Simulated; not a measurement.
# Cu: single points about a listed cell, part 2 of 2

Aim: see how energy, forces, stress and gap of Cu answer to random distortions, further strains and shifts, swapped elements, distortions that keep the symmetry. Nothing is relaxed unless a step says so.

DFT PBE, scalar-relativistic, plane waves, PAW. The steps go on from the part before.

## (6) Random moves and strain, cell strained

Against the listed cell: strain xx, yy, zz, yz, xz, xy = +2.4, +3.7, +4.2, -0.6, +0.9, +0.4 %.

Input file input.yaml:

```yaml
crystal:
  lattice:
    - [11.8526838519, 0.0479008514, 0.1019339373]
    - [0.0092661981, 2.3216750292, -0.0145483786]
    - [-4.5162438711, -0.1603579074, 22.6059038184]
  atoms:
    - { symbol: Cu, position: [0.5, 0.5, 0.5] }
basis:
  ecutwfc: 420
kpoints:
  mp_grid: { grid: [4, 12, 2] }
hamiltonian:
  xc: pbe
scf:
  occupations: { method: gaussian, width: 0.02 }
output:
  forces: true
  stress: true
  eigenvalues: true
```

What it wrote, cut to the lines that bear on the results:

```text
Warning: RAYON_NUM_THREADS=1 ignored (pool sized by the plan → 1); use --threads N
[...]
Pseudopotentials: kind: paw
Pseudopotential: Cu, paw, valence charge 19, recommended cutoff 420 eV (normal), Cu.paw
Functional definition: PBE
[...]
Crystal: 1 atoms, lattice volume = 623.105 Å³
Basis set: ecut = 420 eV, 12093 PW (Γ), exchange–correlation on 160×32×320 points (8 copies of the dense FFT grid, shifted against one another)
Bands: 14, of which v1, the nominal top of the filled ones, is band 10 counted from 1 (9 counted from 0)
Symmetry: 2 space group operations
Space group: P-1 (ITA 2), of the structure as read, at distance tolerance 8.5e-5 Å
k-points: 52 of 96
[...]
SCF iter   1: F=—  HF=-6623.151371 eV  |F-HF|=—  |Δ(HF+E_count)|=         —  Δρ=3.23e-3  dr2=3.71e-2  ethr=1.77e-3  ⟨swp⟩=8.2  Hψ=5292  notcnv=0
[...]
SCF iter  15: F=-6623.150440 eV  HF=-6623.150440 eV  |F-HF|=4.23e-8  |Δ(HF+E_count)|=   2.50e-8  Δρ=5.73e-7  dr2=1.39e-9  ethr=5.26e-10  ⟨swp⟩=10.6  Hψ=3359  notcnv=0
[...]
SCF converged after 15 iterations
Free energy (F): -6623.150440 eV
[...]
E sigma→0 (E₀):  -6623.148958 eV
Entropy (-TS):   -0.002965 eV (-2.965 meV/atom)
Fermi energy:    -5.021977 eV
[...]
--- Forces (eV/Å), atoms counted from 1 ---
  atom   1  Cu     0.00000000     0.00000000     0.00000000
[...]
--- Stress (GPa, compression-positive) ---
       -0.000019      -0.000302       0.000003
       -0.000302      -0.075867       0.000478
        0.000003       0.000478      -0.000017
  P = ⅓ Tr σ = -0.0253 GPa (-0.253 kbar)
--- Band table (eV; the first three rows and the last of 52) ---
  k-point 0: bands = ["-115.5541", "-73.0538", "-72.8650", "-72.8650", "-8.1240", "-5.9119", "-5.7537", "-5.7537", "-5.0296", "-5.0296", "-1.8816", "-1.8749", "0.1448", "0.5677"]
[...]
```

Wall time 23 s (1 thread of an x86-64 CPU, shared host); peak memory 0.88 GiB.

## (7) A distortion of lower symmetry

Against the listed cell: strain xx, yy, zz, yz, xz, xy = -2.7, +0.5, +0.2, +0.1, +1.1, +0.7 %.

Input file input.yaml:

```yaml
crystal:
  lattice:
    - [11.2621380901, 0.083421531, 0.1313223824]
    - [0.0161375092, 2.2483512008, 0.0026187082]
    - [-4.2264550187, -0.0076946843, 21.7392809038]
  atoms:
    - { symbol: Cu, position: [0.5, 0.5, 0.5] }
basis:
  ecutwfc: 420
kpoints:
  mp_grid: { grid: [4, 12, 2] }
hamiltonian:
  xc: pbe
scf:
  occupations: { method: gaussian, width: 0.02 }
output:
  forces: true
  stress: true
  eigenvalues: true
```

What it wrote, cut to the lines that bear on the results:

```text
Warning: RAYON_NUM_THREADS=1 ignored (pool sized by the plan → 1); use --threads N
[...]
[... 3 set-up lines as earlier in the session ...]
[...]
Crystal: 1 atoms, lattice volume = 551.684 Å³
Basis set: ecut = 420 eV, 10795 PW (Γ), exchange–correlation on 160×32×300 points (8 copies of the dense FFT grid, shifted against one another)
Bands: 14, of which v1, the nominal top of the filled ones, is band 10 counted from 1 (9 counted from 0)
[... 1 set-up line as earlier in the session ...]
Space group: P-1 (ITA 2), of the structure as read, at distance tolerance 8.2e-5 Å
k-points: 52 of 96
[...]
SCF iter   1: F=—  HF=-6623.146645 eV  |F-HF|=—  |Δ(HF+E_count)|=         —  Δρ=3.19e-3  dr2=3.15e-2  ethr=1.77e-3  ⟨swp⟩=8.1  Hψ=5342  notcnv=0
[...]
SCF iter  12: F=-6623.144664 eV  HF=-6623.144664 eV  |F-HF|=6.39e-8  |Δ(HF+E_count)|=   6.04e-9  Δρ=5.04e-6  dr2=9.06e-8  ethr=5.26e-10  ⟨swp⟩=5.6  Hψ=2909  notcnv=0
[...]
SCF converged after 12 iterations
Free energy (F): -6623.144664 eV
[...]
E sigma→0 (E₀):  -6623.143254 eV
Entropy (-TS):   -0.002820 eV (-2.820 meV/atom)
Fermi energy:    -5.013405 eV
[...]
--- Forces (eV/Å), atoms counted from 1 ---
  atom   1  Cu     0.00000000     0.00000000     0.00000000
[...]
--- Stress (GPa, compression-positive) ---
       -0.000019       0.001449       0.000002
        0.001449       0.202009       0.000234
        0.000002       0.000234      -0.000020
  P = ⅓ Tr σ = 0.0673 GPa (0.673 kbar)
--- Band table (eV; the first three rows and the last of 52) ---
  k-point 0: bands = ["-115.6713", "-73.1586", "-72.9644", "-72.9644", "-8.4069", "-6.0303", "-5.8582", "-5.8582", "-5.0185", "-5.0185", "-1.9186", "-1.9090", "0.1829", "0.6365"]
[...]
```

Run time: 20 s. Hardware: 1 thread of an x86-64 CPU, shared host; peak memory 0.81 GiB.

## (8) A distortion that keeps the symmetry

Against the listed cell: strain xx, yy, zz, yz, xz, xy = +1.2, +3.7, -3.5, +0.0, +1.1, +0.0 %.

Edit input.yaml of step 7 so:

```diff
@@ -2,5 +2,5 @@
   lattice:
-    - [11.2621380901, 0.083421531, 0.1313223824]
-    - [0.0161375092, 2.2483512008, 0.0026187082]
-    - [-4.2264550187, -0.0076946843, 21.7392809038]
+    - [11.7141879121, 0.0, 0.1276199011]
+    - [0.0, 2.3214735901, 0.0]
+    - [-4.4129639304, 0.0, 20.9277662132]
   atoms:
```

What it wrote:

```text
Warning: RAYON_NUM_THREADS=1 ignored (pool sized by the plan → 1); use --threads N
Engine: dft, x86_64-unknown-linux-gnu
[... 3 set-up lines as earlier in the session ...]
  parameter kappa = 0.804
  parameter beta = 0.06672455060314922
  exchange = pbe_x(kappa = kappa, mu = beta*pi^2/3)
  correlation = pbe_c(beta = beta)
Crystal: 1 atoms, lattice volume = 570.421 Å³
Basis set: ecut = 420 eV, 11047 PW (Γ), exchange–correlation on 160×32×288 points (8 copies of the dense FFT grid, shifted against one another)
Bands: 14, of which v1, the nominal top of the filled ones, is band 10 counted from 1 (9 counted from 0)
[... 1 set-up line as earlier in the session ...]
Space group: P2/m (ITA 10), of the structure as read, at distance tolerance 8.3e-5 Å
k-points: 42 of 96
Non-local potential: Cu, projectors of the file, l = 0: 3, l = 1: 2, l = 2: 3, l = 3: 1
PAW form: soft (Blöchl's): semilocal exchange-correlation on the pseudo side does not see the compensation charge
PAW one-centre angular grid: Cu, 590 points (default); XC on 64 Gauss nodes
Initial density: superposition of atomic densities (neutral atoms: chi_scale 0, normalization atom), corrected by the library's trained network
Initial wavefunctions: pseudopotential atomic-orbital guess
Functional: x = pbe(κ = 0.804, μ = 0.2195149727645171), c = pbe(β = 0.06672455060314922)
SCF iter   1: F=—  HF=-6623.151432 eV  |F-HF|=—  |Δ(HF+E_count)|=         —  Δρ=3.39e-3  dr2=3.73e-2  ethr=1.77e-3  ⟨swp⟩=8.0  Hψ=4232  notcnv=0
preconditioner: auto → LDOS  [insulator: Δε(μ)=1.075 eV  Ē_g=6.938 eV  σ=0.020 eV  W_gap=0.50  n_scr=46 (ndim 8)  ℏωp=5.2 eV  f_vac=0.911  D(μ)=9.48/eV (n_scr^D=60)  ε∞_Penn≈1.6  β→1.0]
SCF iter   2: F=—  HF=-6623.194509 eV  |F-HF|=—  |Δ(HF+E_count)|=   4.31e-2  Δρ=9.18e-3  dr2=2.88e-1  ethr=1.96e-4  ⟨swp⟩=4.0  Hψ=1653  notcnv=0  defer=18  recentre
SCF iter   3: F=—  HF=-6623.150711 eV  |F-HF|=—  |Δ(HF+E_count)|=   4.38e-2  Δρ=2.70e-3  dr2=2.47e-2  ethr=1.96e-4  ⟨swp⟩=4.2  Hψ=1307  notcnv=0  defer=18
SCF iter   4: F=—  HF=-6623.154101 eV  |F-HF|=—  |Δ(HF+E_count)|=   3.39e-3  Δρ=4.62e-3  dr2=7.91e-2  ethr=1.30e-4  ⟨swp⟩=3.5  Hψ=1028  notcnv=0  defer=18  recentre
SCF iter   5: F=—  HF=-6623.151681 eV  |F-HF|=—  |Δ(HF+E_count)|=   2.42e-3  Δρ=3.80e-3  dr2=5.45e-2  ethr=1.30e-4  ⟨swp⟩=1.0  Hψ=595  notcnv=0  defer=18
SCF iter   6: F=—  HF=-6623.152873 eV  |F-HF|=—  |Δ(HF+E_count)|=   1.19e-3  Δρ=4.28e-3  dr2=6.91e-2  ethr=1.30e-4  ⟨swp⟩=1.7  Hψ=624  notcnv=0  defer=18
SCF iter   7: F=—  HF=-6623.152649 eV  |F-HF|=—  |Δ(HF+E_count)|=   2.24e-4  Δρ=4.18e-3  dr2=6.59e-2  ethr=1.30e-4  ⟨swp⟩=1.0  Hψ=586  notcnv=0  defer=18
SCF iter   8: F=—  HF=-6623.152440 eV  |F-HF|=—  |Δ(HF+E_count)|=   2.08e-4  Δρ=4.10e-3  dr2=6.38e-2  ethr=1.30e-4  ⟨swp⟩=1.7  Hψ=622  notcnv=0  defer=18
SCF iter   9: F=—  HF=-6623.152858 eV  |F-HF|=—  |Δ(HF+E_count)|=   4.18e-4  Δρ=4.22e-3  dr2=6.65e-2  ethr=1.30e-4  ⟨swp⟩=2.9  Hψ=780  notcnv=0  defer=18
SCF iter  10: F=—  HF=-6623.152356 eV  |F-HF|=—  |Δ(HF+E_count)|=   5.02e-4  Δρ=3.99e-3  dr2=5.96e-2  ethr=1.30e-4  ⟨swp⟩=1.8  Hψ=669  notcnv=0  defer=18
[... 7 lines left out ...]
SCF iter  18: F=—  HF=-6623.150025 eV  |F-HF|=—  |Δ(HF+E_count)|=   4.32e-4  Δρ=2.13e-4  dr2=1.13e-4  ethr=3.60e-7  ⟨swp⟩=2.3  Hψ=857  notcnv=0  defer=18
SCF iter  19: F=—  HF=-6623.150284 eV  |F-HF|=—  |Δ(HF+E_count)|=   2.60e-4  Δρ=1.78e-4  dr2=8.30e-5  ethr=3.60e-7  ⟨swp⟩=2.3  Hψ=851  notcnv=0  defer=18
SCF iter  20: F=—  HF=-6623.150454 eV  |F-HF|=—  |Δ(HF+E_count)|=   1.69e-4  Δρ=9.42e-5  dr2=2.59e-5  ethr=3.60e-7  ⟨swp⟩=3.3  Hψ=895  notcnv=0  defer=18
SCF iter  21: F=—  HF=-6623.150437 eV  |F-HF|=—  |Δ(HF+E_count)|=   1.63e-5  Δρ=3.85e-5  dr2=5.74e-6  ethr=1.37e-7  ⟨swp⟩=2.1  Hψ=881  notcnv=0  defer=18
SCF iter  22: F=—  HF=-6623.150465 eV  |F-HF|=—  |Δ(HF+E_count)|=   2.79e-5  Δρ=1.06e-4  dr2=4.10e-5  ethr=3.02e-8  ⟨swp⟩=2.2  Hψ=904  notcnv=0  defer=18  recentre
SCF iter  23: F=—  HF=-6623.150469 eV  |F-HF|=—  |Δ(HF+E_count)|=   3.69e-6  Δρ=5.57e-5  dr2=9.61e-6  ethr=3.02e-8  ⟨swp⟩=1.2  Hψ=596  notcnv=0  defer=18
SCF iter  24: F=—  HF=-6623.150471 eV  |F-HF|=—  |Δ(HF+E_count)|=   2.43e-6  Δρ=1.61e-5  dr2=9.13e-7  ethr=3.02e-8  ⟨swp⟩=2.0  Hψ=768  notcnv=0  defer=18
SCF iter  25: F=—  HF=-6623.150472 eV  |F-HF|=—  |Δ(HF+E_count)|=   9.43e-7  Δρ=1.56e-5  dr2=8.91e-7  ethr=4.81e-9  ⟨swp⟩=1.1  Hψ=584  notcnv=0  defer=18
iter 26 met the thresholds in force, and the SCF goes on: an eigenvalue changes by 15.55 meV, over its tolerance of 10.00 meV (output.eigenvalues, Limitations)
SCF iter  26: F=-6623.150474 eV  HF=-6623.150473 eV  |F-HF|=4.15e-7  |Δ(HF+E_count)|=   1.19e-6  Δρ=4.20e-6  dr2=6.33e-8  ethr=5.26e-10  ⟨swp⟩=11.5  Hψ=3116  notcnv=0
Error: SIGTERM received: cancelled by the caller after 26 completed SCF iterations
```

It took 22 s on 1 thread of an x86-64 CPU, shared host.

It was stopped at the time limit.

## (9) Summary of results

This closing draws on all 2 parts.

| step | case | energy (meV/atom) | pressure (GPa) | largest force (eV/Å) | gap on the mesh (eV) |
| --- | --- | --- | --- | --- | --- |
| 2 | a change within the space group | +0.0 | -0.1 | 0.00 | 0.00 |
| 4 | one element swapped, cell strained: Cu → Co | n/a | -0.1 | 0.00 | 0.00 |
| 5 | a change within the space group | -19.5 | 0.0 | 0.00 | 0.00 |
| 6 | random moves and strain, cell strained | -20.2 | 0.0 | 0.00 | 0.00 |
| 7 | a distortion of lower symmetry | -14.5 | 0.1 | 0.00 | 0.00 |
| 8 | a distortion that keeps the symmetry | timeout |  |  |  |

Energies are counted from step 2, with the smearing taken to zero. Other atoms or functionals have another zero of energy (n/a). A gap of 0.00 means none on the mesh at this level.

**Reading.** With one atom in the cell, moving it shifts the whole crystal, so no force arises from that. The distorted cells of the listed formula and level show no gap on the mesh.
